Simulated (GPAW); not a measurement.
# TiNbB4 (P6/mmm) in GPAW: notebook

The runs below take TiNbB4 through band structure, equation of state, with r2SCAN, PBEsol, LDA.

Program: GPAW 26.7.0. These are calculated values, not measurements. Logs are shortened: lines on timing, memory, paths and dates and some standing lists are left out, and cuts for length are marked. The log counts tension as positive stress, the text compression.

## (1) Starting point

Symmetry: P6/mmm, No. 191, hexagonal system. The conventional cell has a = 3.071 Å, b = 3.071 Å, c = 6.565 Å, α = 90.00°, β = 90.00°, γ = 120.00°. Around Nb (site symmetry 6/mmm) lie 12 B at 2.46 Å. Around Ti (site symmetry 6/mmm) lie 12 B at 2.38 Å. B (site symmetry 3m) is surrounded by 3 B at 1.77 Å.

The cell comes from a database or a generator and needn't be the stable form of this composition.

## (2) Band structure, r2SCAN

run.py

```python
from ase import Atoms
from ase.dft.bandgap import bandgap
from ase.io import write
from ase.units import GPa
from gpaw import GPAW, PW

atoms = Atoms(['Nb', 'Ti', 'B', 'B', 'B', 'B'],
              cell=[[3.0710609226, 0.0, 0.0],
                    [-1.5355304613, 2.6596167755, 0.0],
                    [0.0, 0.0, 6.56529213]],
              scaled_positions=[[0.0, 0.0, 0.0],
                                [0.0, 0.0, 0.5],
                                [0.6666666667, 0.3333333333, 0.25923125],
                                [0.6666666667, 0.3333333333, 0.74076875],
                                [0.3333333333, 0.6666666667, 0.25923125],
                                [0.3333333333, 0.6666666667, 0.74076875]],
              pbc=True)

calc = GPAW(mode=PW(800),
            xc='MGGA_X_R2SCAN+MGGA_C_R2SCAN',
            kpts={'size': (7, 7, 3), 'gamma': True},
            occupations={'name': 'fermi-dirac', 'width': 0.05},
            nbands=37,
            convergence={'density': 1e-05, 'energy': 1e-05},
            maxiter=150,
            txt='gpaw.txt')
atoms.calc = calc
energy = atoms.get_potential_energy()
forces = atoms.get_forces()
stress = atoms.get_stress()
calc.write('gs.gpw')
write('result.traj', atoms)
print(f'Energy: {energy:.6f} eV')
print('Forces (eV/A):')
print(forces.round(4))
print('Stress (GPa):', (stress / GPa).round(3))
print('Fermi level:', round(calc.get_fermi_level(), 4), 'eV')
print(f'Gap: {bandgap(calc)[0]:.4f} eV, direct: {bandgap(calc, direct=True)[0]:.4f} eV')

path = atoms.cell.bandpath('GMKGALHA,LM,KH', npoints=60, eps=1e-4)
bs_calc = calc.fixed_density(kpts=path, symmetry='off', nbands=53,
                             convergence={'bands': 'CBM+6.0', 'eigenstates': 1e-6}, txt='bands.txt')
bs = bs_calc.band_structure()
bs.write('bs.json')
print(f'Gap on the path: {bandgap(bs_calc)[0]:.4f} eV')
```

Potentials or basis: GPAW PAW data sets (gpaw-data 1.2.1), pw.

The run is started by

```
$ OMP_NUM_THREADS=1 python run.py
```

gpaw.txt:

```text
__  _  _
 | _ |_)|_||  |
 |__||  | ||/\| - 26.7.0

Input parameters:
  mode=PW(ecut=800.0),
  convergence={'density': 1e-05, 'energy': 1e-05},
  kpts=MonkhorstPack(size=(7, 7, 3), gamma=True),
  maxiter=150,
  nbands=37,
  occupations=Occupations(name='fermi-dirac', width=0.05),
  xc=XC(name='MGGA_X_R2SCAN+MGGA_C_R2SCAN')

Diagonalizing LCAO Hamiltonian
Converting LCAO to pw mode

         B  B

       Ti
         B  B

       Nb

Atoms  # Å, Bohr magnetons
|   | symbol |         x |        y |        z |    initial magnetic moments |
|---|--------|-----------|----------|----------|-----------------------------|
| 0 |     Nb |  0.000000 | 0.000000 | 0.000000 | ( 0.0000,  0.0000,  0.0000) |
| 1 |     Ti |  0.000000 | 0.000000 | 3.282646 | ( 0.0000,  0.0000,  0.0000) |
| 2 |      B |  1.535530 | 0.886539 | 1.701929 | ( 0.0000,  0.0000,  0.0000) |
| 3 |      B |  1.535530 | 0.886539 | 4.863363 | ( 0.0000,  0.0000,  0.0000) |
| 4 |      B | -0.000000 | 1.773078 | 1.701929 | ( 0.0000,  0.0000,  0.0000) |
| 5 |      B | -0.000000 | 1.773078 | 4.863363 | ( 0.0000,  0.0000,  0.0000) |

Unit cell  # Å
| periodic |         x |        y |        z |  lengths |     angles |
|----------|-----------|----------|----------|----------|------------|
|      yes |  3.071061 | 0.000000 | 0.000000 | 3.071061 |  90.000000 |
|      yes | -1.535530 | 2.659617 | 0.000000 | 3.071061 |  90.000000 |
|      yes |  0.000000 | 0.000000 | 6.565292 | 6.565292 | 120.000000 |

Number of symmetries: 24
Symmetry operations  # r_c * U_cc + t_c -> r_c
|    | kind |            matrix            |
|----|------|------------------------------|
|  0 |  σ   |  1, 1, 0,  0,-1, 0,  0, 0, 1 |
|  1 |  C2  |  1, 1, 0,  0,-1, 0,  0, 0,-1 |
|  2 |  C6  |  1, 1, 0, -1, 0, 0,  0, 0, 1 |
|  3 |  S6  |  1, 1, 0, -1, 0, 0,  0, 0,-1 |
|  4 |  E   |  1, 0, 0,  0, 1, 0,  0, 0, 1 |
|  5 |  σ   |  1, 0, 0,  0, 1, 0,  0, 0,-1 |
|  6 |  σ   |  1, 0, 0, -1,-1, 0,  0, 0, 1 |
|  7 |  C2  |  1, 0, 0, -1,-1, 0,  0, 0,-1 |
|  8 |  σ   |  0, 1, 0,  1, 0, 0,  0, 0, 1 |
|  9 |  C2  |  0, 1, 0,  1, 0, 0,  0, 0,-1 |
| 10 |  C3  |  0, 1, 0, -1,-1, 0,  0, 0, 1 |
| 11 |  S3  |  0, 1, 0, -1,-1, 0,  0, 0,-1 |
| 12 |  C6  |  0,-1, 0,  1, 1, 0,  0, 0, 1 |
| 13 |  S6  |  0,-1, 0,  1, 1, 0,  0, 0,-1 |
| 14 |  σ   |  0,-1, 0, -1, 0, 0,  0, 0, 1 |
| 15 |  C2  |  0,-1, 0, -1, 0, 0,  0, 0,-1 |
| 16 |  σ   | -1, 0, 0,  1, 1, 0,  0, 0, 1 |
| 17 |  C2  | -1, 0, 0,  1, 1, 0,  0, 0,-1 |
| 18 |  C2  | -1, 0, 0,  0,-1, 0,  0, 0, 1 |
| 19 |  i   | -1, 0, 0,  0,-1, 0,  0, 0,-1 |
| 20 |  C3  | -1,-1, 0,  1, 0, 0,  0, 0, 1 |
| 21 |  S3  | -1,-1, 0,  1, 0, 0,  0, 0,-1 |
| 22 |  σ   | -1,-1, 0,  0, 1, 0,  0, 0, 1 |
| 23 |  C2  | -1,-1, 0,  0, 1, 0,  0, 0,-1 |

BZ-sampling:
  Number of BZ points: 147
  Number of IBZ points: 16

  Monkhorst-Pack size: [7, 7, 3]
  Monkhorst-Pack shift: [0, 0, 0]

K-points  # in reciprocal-cell coordinates
|     |                                coordinates |     weight |
|-----|--------------------------------------------|------------|
|   0 | (  0.00000000,   0.00000000,   0.00000000) | 0.00680272 |
|   1 | (  0.00000000,   0.00000000,   0.33333333) | 0.01360544 |
|   2 | (  0.14285714,   0.00000000,   0.00000000) | 0.04081633 |
|   3 | (  0.14285714,   0.00000000,   0.33333333) | 0.08163265 |
|   4 | (  0.28571429,  -0.14285714,   0.00000000) | 0.04081633 |
|   5 | (  0.28571429,  -0.14285714,   0.33333333) | 0.08163265 |
|   6 | (  0.28571429,   0.00000000,   0.00000000) | 0.04081633 |
|   7 | (  0.28571429,   0.00000000,   0.33333333) | 0.08163265 |
|   8 | (  0.42857143,  -0.14285714,   0.00000000) | 0.08163265 |
|   9 | (  0.42857143,  -0.14285714,   0.33333333) | 0.16326531 |
| ... |                                            |            |
|  15 | (  0.42857143,   0.42857143,   0.33333333) | 0.08163265 |

Plane wave coefficients: 2773
Cutoff: 800.0 eV

Spin-components: 1 (collinear spins)
Bands:           37
Projectors:      32
Spin-degeneracy: 2
Datatype:        complex128

Parallelization:
  kpt:    1
  domain: 1
  band:   1

Density:
  Valence electrons: 37.0
  Components: 1
  Grid points: [21 21 45]
  Charge: 0.0  # |e|

Potential:
  Grid points: [21 21 45]

species:
  Nb:
    name:    Niobium
    Z:       41.0
    valence: 13
    core:    28
    charge:  0.0  # [|e|]
    compensation charges:
      type: gauss
      rc: 0.40  # [Å]
      lmax: 2
    cutoffs:
      filter: 2.35  # [Å]
      core: 1.51  # [Å]
    projectors
    | kind |    occ | energy [eV] | rcut [Å] |
    |------|--------|-------------|----------|
    |   4s |  2.000 |     -58.361 |    1.323 |
    |   5s |  1.000 |      -3.980 |    1.323 |
    |   4p |  6.000 |     -34.526 |    1.323 |
    |   5p |  0.000 |      -1.111 |    1.323 |
    |   4d |  4.000 |      -3.041 |    1.244 |
    |    d |        |      24.171 |    1.244 |

    Using partial waves for Nb as LCAO basis

  Ti:
    name:    Titanium
    Z:       22.0
    valence: 12
    core:    10
    charge:  0.0  # [|e|]
    compensation charges:
      type: gauss
      rc: 0.38  # [Å]
      lmax: 2
    cutoffs:
      filter: 2.23  # [Å]
      core: 1.02  # [Å]
    projectors
    | kind |    occ | energy [eV] | rcut [Å] |
    |------|--------|-------------|----------|
    |   3s |  2.000 |     -62.623 |    1.270 |
    |   4s |  2.000 |      -4.466 |    1.270 |
    |   3p |  6.000 |     -38.862 |    1.058 |
    |   4p |  0.000 |      -1.466 |    1.058 |
    |   3d |  2.000 |      -4.258 |    1.058 |
    |    d |        |      22.953 |    1.058 |

    Using partial waves for Ti as LCAO basis

  B:
    name:    Boron
    Z:       5.0
    valence: 3
    core:    2
    charge:  0.0  # [|e|]
    compensation charges:
      type: gauss
      rc: 0.20  # [Å]
      lmax: 2
    cutoffs:
      filter: 1.14  # [Å]
      core: 1.38  # [Å]
    projectors
    | kind |    occ | energy [eV] | rcut [Å] |
    |------|--------|-------------|----------|
    |   2s |  2.000 |      -9.443 |    0.635 |
    |   2p |  1.000 |      -3.606 |    0.635 |
    |    s |        |      17.768 |    0.635 |
    |    p |        |      23.605 |    0.635 |
    |    d |        |       0.000 |    0.635 |

    Using partial waves for B as LCAO basis

Reference energy: -129808.120340  # eV

eigensolver:
  PPCG
  Converge bands: occupied
  niter=2

density mixing:
  MSR1-Mixer
  Pratt-step length: 0.05
  Maximum mixing coefficient: 0.75
  Old densities: 10
  SVD Regularization: 0.005
  Good broyden scale: 1.0
  Trust region scale: 1.0
  Backstep threshold: 4.0
  History deletion threshold: 6.0
  Fourier metric: weight=20.0, sigma=0.015

occupation numbers:
  Fermi-Dirac:
    width: 0.0500  # eV

poisson solver:
  ecut: 6400.0  # eV

xc functional:
  name: MGGA_X_R2SCAN+MGGA_C_R2SCAN with 2 nearest neighbor stencil

convergence criteria:
- Maximum integral of absolute [dens]ity change: 1e-05 electrons / valence electron
- Maximum [total energy] change in last 3 cyles: 1e-05 eV / valence electron
- Maximum integral of absolute [eigenst]ate change: 4e-08 eV^2 / valence electron
maximum number of iterations: 150

SCF iterations
|iter     | |      energy | eigst |  dens |
|---------|-|-------------|-------|-------|
|iter:   1| |  -82.415556 | +0.34 |       |
|iter:   2| |  -71.647322 | -1.38 | -0.89 |
|iter:   3| |  -70.277065 | -0.63 | -0.94 |
|iter:   4| |  -68.117317 | -1.74 | -1.07 |
|iter:   5| |  -68.207029 | -2.52 | -1.64 |
|iter:   6| |  -68.258362 | -2.68 | -1.85 |
|iter:   7| |  -68.256809 | -3.41 | -2.26 |
|iter:   8| |  -68.257298 | -4.44 | -2.84 |
|iter:   9| |  -68.257252 | -5.24 | -3.16 |
|iter:  10| |  -68.257263c| -6.30 | -3.82 |
|iter:  11| |  -68.257265c| -7.49c| -4.34 |
|iter:  12| |  -68.257266c| -7.85c| -5.06c|

Converged in 12 steps
Energy contributions relative to reference atoms: (reference = -129808.120340)

Energy contributions:
  Kinetic:          23.876266
  Coulomb:         -25.073235
  Zero:             -0.285517
  External:          0.000000
  Xc:              -66.767339
  Entropy:          -0.014881
  Spinorbit:         0.000000
  ----------------------------
  Free energy:     -68.264706
  Extrapolated:    -68.257266

dipole moment: (-10.506465, -18.197732, -24.024367)  # |e|*Ang

Fermi level: 12.886
Eigenvalues  # (at kpt = [0.000, 0.000, 0.000])
| band index |      eig [eV] | occ [0-2] |
|------------|---------------|-----------|
|          0 |       -46.813 |     2.000 |
|        ... |               |           |
|         13 |         9.352 |     2.000 |
|         14 |         9.762 |     2.000 |
|         15 |        11.413 |     2.000 |
|         16 |        11.413 |     2.000 |
|         17 |        11.776 |     2.000 |
|         18 |        11.776 |     2.000 |
[... 8 lines left out ...]
|         27 |        17.926 |     0.000 |
|         28 |        18.054 |     0.000 |
|        ... |               |           |
|         36 |        29.031 |     0.000 |

No gap
No difference between direct/indirect transitions

Forces  # eV/Ang
|       x |        y |        z |
|---------|----------|----------|
| 0.00000 |  0.00000 |  0.00000 |  # Nb   0
| 0.00000 |  0.00000 |  0.00000 |  # Ti   1
| 0.00000 | -0.00000 | -0.11882 |  # B    2
| 0.00000 | -0.00000 |  0.11882 |  # B    3
| 0.00000 | -0.00000 | -0.11882 |  # B    4
| 0.00000 | -0.00000 |  0.11882 |  # B    5

Stress tensor  # eV/Ang^3
|        x |        y |        z |
|----------|----------|----------|
| 0.013663 | 0.000000 | 0.000000 |
| 0.000000 | 0.013663 | 0.000000 |
| 0.000000 | 0.000000 | 0.013771 |

# Writing to gs.gpw (mode='')
```

Run time: 5 min. Hardware: 1 thread of Arm Neoverse V2, shared host; peak memory 0.63 GiB.

Results:

```
Free energy             : -68.2647 eV
Pressure                : -2.2 GPa
Largest force           : 0.119 eV/Å
Band gap along the path : none (metal or under the smearing width)
```

Forces in eV/Å, atoms in the order of the input:
```
Nb   0.000  0.000  0.000
Ti   0.000  0.000  0.000
B    0.000  0.000 -0.119
B    0.000  0.000  0.119
B    0.000  0.000 -0.119
B    0.000  0.000  0.119
```

Levels at the corners of the path, in eV from the Fermi level:
```
point  band 15  band 16  band 17  band 18  band 19  band 20  band 21  band 22
    Γ    -3.12    -1.47    -1.47    -1.11    -1.11    -0.45    -0.45     1.22
    M    -4.55    -4.16    -3.74    -3.41     0.79     2.31     2.39     2.48
    K    -4.16    -4.16    -3.08    -3.08     0.65     0.65     1.59     2.38
    Γ    -3.12    -1.47    -1.47    -1.11    -1.11    -0.45    -0.45     1.22
    A    -2.85    -2.85    -1.00    -0.32    -0.32     0.03     0.03     0.07
    L    -4.71    -4.65    -3.53    -3.25     1.05     1.20     2.50     2.65
    H    -3.98    -3.98    -3.63    -3.63     1.96     2.04     2.38     2.38
    A    -2.85    -2.85    -1.00    -0.32    -0.32     0.03     0.03     0.07
    L    -4.71    -4.65    -3.53    -3.25     1.05     1.20     2.50     2.65
    M    -4.55    -4.16    -3.74    -3.41     0.79     2.31     2.39     2.48
    K    -4.16    -4.16    -3.08    -3.08     0.65     0.65     1.59     2.38
    H    -3.98    -3.98    -3.63    -3.63     1.96     2.04     2.38     2.38
```

Caveat: the PAW data sets were made with another functional, which shifts forces and pressure a little.

## (3) Band structure, PBEsol

Changes to run.py since step 2:

```diff
@@ -4,3 +4,5 @@
 from ase.units import GPa
-from gpaw import GPAW, PW
+from gpaw import GPAW, PW, setup_paths
+
+setup_paths.insert(0, '.')
 
@@ -19,3 +21,3 @@
 calc = GPAW(mode=PW(800),
-            xc='MGGA_X_R2SCAN+MGGA_C_R2SCAN',
+            xc='PBEsol',
             kpts={'size': (7, 7, 3), 'gamma': True},
```

Potentials or basis: PAW data sets generated in the run's folder for this functional, pw.

The run is started by

```
$ gpaw-setup -f PBEsol B Nb Ti
$ OMP_NUM_THREADS=1 python run.py
```

Wall time 2.6 min (1 thread of Arm Neoverse V1, shared host); peak memory 0.46 GiB.

Results (log left out):

```
Free energy             : -52.5005 eV
Pressure                : -6.6 GPa
Largest force           : 0.146 eV/Å
Band gap along the path : none (metal or under the smearing width)
```

Forces in eV/Å, atoms in the order of the input:
```
Nb   0.000  0.000  0.000
Ti   0.000  0.000  0.000
B    0.000  0.000 -0.146
B    0.000  0.000  0.146
B    0.000  0.000 -0.146
B    0.000  0.000  0.146
```

Stress tensor (GPa, compression positive):
```
-5.68  0.00  0.00
 0.00 -5.68  0.00
 0.00  0.00 -8.49
```

Levels at the corners of the path, in eV from the Fermi level:
```tsv
point	band 14	band 15	band 16	band 17	band 18	band 19	band 20	band 21	band 22	band 23
Γ	-3.42	-2.82	-1.34	-1.34	-1.03	-1.03	-0.43	-0.43	1.11	1.51
M	-5.11	-4.25	-3.85	-3.38	-3.27	0.78	2.18	2.33	2.41	3.11
K	-6.05	-3.84	-3.84	-2.86	-2.86	0.65	0.65	1.47	2.26	4.22
Γ	-3.42	-2.82	-1.34	-1.34	-1.03	-1.03	-0.43	-0.43	1.11	1.51
A	-3.08	-2.66	-2.66	-0.96	-0.28	-0.28	-0.01	0.07	0.07	1.58
L	-4.63	-4.40	-4.33	-3.24	-3.07	1.00	1.19	2.43	2.60	2.61
H	-6.97	-3.69	-3.69	-3.37	-3.37	1.83	1.93	2.31	2.31	2.32
A	-3.08	-2.66	-2.66	-0.96	-0.28	-0.28	-0.01	0.07	0.07	1.58
L	-4.63	-4.40	-4.33	-3.24	-3.07	1.00	1.19	2.43	2.60	2.61
M	-5.11	-4.25	-3.85	-3.38	-3.27	0.78	2.18	2.33	2.41	3.11
K	-6.05	-3.84	-3.84	-2.86	-2.86	0.65	0.65	1.47	2.26	4.22
H	-6.97	-3.69	-3.69	-3.37	-3.37	1.83	1.93	2.31	2.31	2.32
```

## (4) Band structure, LDA

Changes to run.py since step 3:

```diff
@@ -4,5 +4,3 @@
 from ase.units import GPa
-from gpaw import GPAW, PW, setup_paths
-
-setup_paths.insert(0, '.')
+from gpaw import GPAW, PW
 
@@ -21,3 +19,3 @@
 calc = GPAW(mode=PW(800),
-            xc='PBEsol',
+            xc='LDA',
             kpts={'size': (7, 7, 3), 'gamma': True},
```

Potentials or basis: the program's PAW data sets (release 1.2.1) made for this functional, pw.

The run is started by

```
$ OMP_NUM_THREADS=1 python run.py
```

Run time: 2.5 min. Hardware: 1 thread of Arm Neoverse V1, shared host; peak memory 0.45 GiB.

It converged, with:

```yaml
Free_energy: -54.6741 eV
Pressure: -12.6 GPa
Largest_force: 0.142 eV/Å
Band_gap_along_the_path: none (metal or under the smearing width)
```

Forces in eV/Å, atoms in the order of the input:
```
Nb   0.000  0.000  0.000
Ti   0.000  0.000  0.000
B    0.000  0.000 -0.142
B    0.000  0.000  0.142
B    0.000  0.000 -0.142
B    0.000  0.000  0.142
```

Stress tensor (GPa, compression positive):
```
-12.00   0.00   0.00
  0.00 -12.00   0.00
  0.00   0.00 -13.73
```

Levels at the corners of the path, in eV from the Fermi level:
```
point  band 16  band 17  band 18  band 19  band 20  band 21
    Γ    -1.35    -1.35    -1.01    -1.01    -0.43    -0.43
    M    -3.83    -3.32    -3.23     0.78     2.15     2.33
    K    -3.80    -2.85    -2.85     0.65     0.65     1.46
    Γ    -1.35    -1.35    -1.01    -1.01    -0.43    -0.43
    A    -2.66    -0.95    -0.27    -0.27    -0.02     0.07
    L    -4.27    -3.21    -3.04     1.01     1.22     2.40
    H    -3.65    -3.34    -3.34     1.80     1.92     2.30
    A    -2.66    -0.95    -0.27    -0.27    -0.02     0.07
    L    -4.27    -3.21    -3.04     1.01     1.22     2.40
    M    -3.83    -3.32    -3.23     0.78     2.15     2.33
    K    -3.80    -2.85    -2.85     0.65     0.65     1.46
    H    -3.65    -3.34    -3.34     1.80     1.92     2.30
```

## (5) Equation of state, LDA

run.py

```python
from ase import Atoms
from ase.eos import EquationOfState
from ase.io import Trajectory
from ase.units import GPa
from gpaw import GPAW, PW

atoms = Atoms(['Nb', 'Ti', 'B', 'B', 'B', 'B'],
              cell=[[3.0710609226, 0.0, 0.0],
                    [-1.5355304613, 2.6596167755, 0.0],
                    [0.0, 0.0, 6.56529213]],
              scaled_positions=[[0.0, 0.0, 0.0],
                                [0.0, 0.0, 0.5],
                                [0.6666666667, 0.3333333333, 0.25923125],
                                [0.6666666667, 0.3333333333, 0.74076875],
                                [0.3333333333, 0.6666666667, 0.25923125],
                                [0.3333333333, 0.6666666667, 0.74076875]],
              pbc=True)

traj = Trajectory('eos.traj', 'w')
volumes, energies = [], []
for x in [0.94, 0.96, 0.98, 1.0, 1.02, 1.04, 1.06]:
    a = atoms.copy()
    a.set_cell(atoms.cell * x**(1 / 3), scale_atoms=True)
    calc = GPAW(mode=PW(800),
                xc='LDA',
                kpts={'size': (7, 7, 3), 'gamma': True},
                occupations={'name': 'fermi-dirac', 'width': 0.05},
                nbands=37,
                convergence={'density': 1e-05, 'energy': 1e-05},
                maxiter=150,
                txt=f'eos-{x:.2f}.txt')
    a.calc = calc
    energies.append(a.get_potential_energy(force_consistent=True))
    volumes.append(a.get_volume())
    p = -a.get_stress()[:3].mean() / GPa
    calc.write(f'eos-{x:.2f}.gpw')
    traj.write(a)
    print(f'{x:.2f} {volumes[-1]:10.4f} A^3 {energies[-1]:14.6f} eV {p:9.3f} GPa', flush=True)

v0, e0, B = EquationOfState(volumes, energies, eos='birchmurnaghan').fit()
print(f'V0 = {v0:.4f} A^3, E0 = {e0:.6f} eV, B0 = {B / GPa:.2f} GPa')
```

The run is started by

```
$ OMP_NUM_THREADS=1 python run.py
```

It took 5.1 min on 1 thread of Arm Neoverse V1, shared host; peak memory 0.37 GiB.

Results (log left out):

* Equilibrium volume: 8.55 Å³/atom
* Bulk modulus at fixed shape and positions: 299 GPa
* Pressure derivative of the bulk modulus: 3.9

Energy against volume, from the lowest point:
```
volume (Å³/atom)  energy (meV/atom)
           8.401               2.27
           8.580               0.00
           8.759               4.57
           8.937              15.31
           9.116              31.64
           9.295              52.99
           9.474              78.89
```

Caveat: the cell was scaled at fixed shape and fractional positions, which overstates the stiffness of a crystal with free parameters, most of all of layers and chains.

## (6) The runs side by side

```csv
task,level,potentials or basis,band path,band points,pressure (GPa),largest force (eV/Å)
band structure,r2SCAN,"GPAW PAW data sets (gpaw-data 1.2.1), pw","GMKGALHA,LM,KH",60,-2.2,0.12
band structure,PBEsol,"PAW data sets generated in the run's folder for this functional, pw","GMKGALHA,LM,KH",60,-6.6,0.15
band structure,LDA,"the program's PAW data sets (release 1.2.1) made for this functional, pw","GMKGALHA,LM,KH",60,-12.6,0.14
equation of state,LDA,"the program's PAW data sets (release 1.2.1) made for this functional, pw",-,-,-,-
```

Alike in all rows: no spin polarisation; cell as given; k mesh 7 × 7 × 3; cutoff (eV) 800; smearing fermi-dirac 0.05 eV.

Caveats: the PAW data sets were made with another functional, which shifts forces and pressure a little (some runs); the cell was scaled at fixed shape and fractional positions, which overstates the stiffness of a crystal with free parameters, most of all of layers and chains (some runs).

Absolute energies hang on the potentials; compare differences alone.
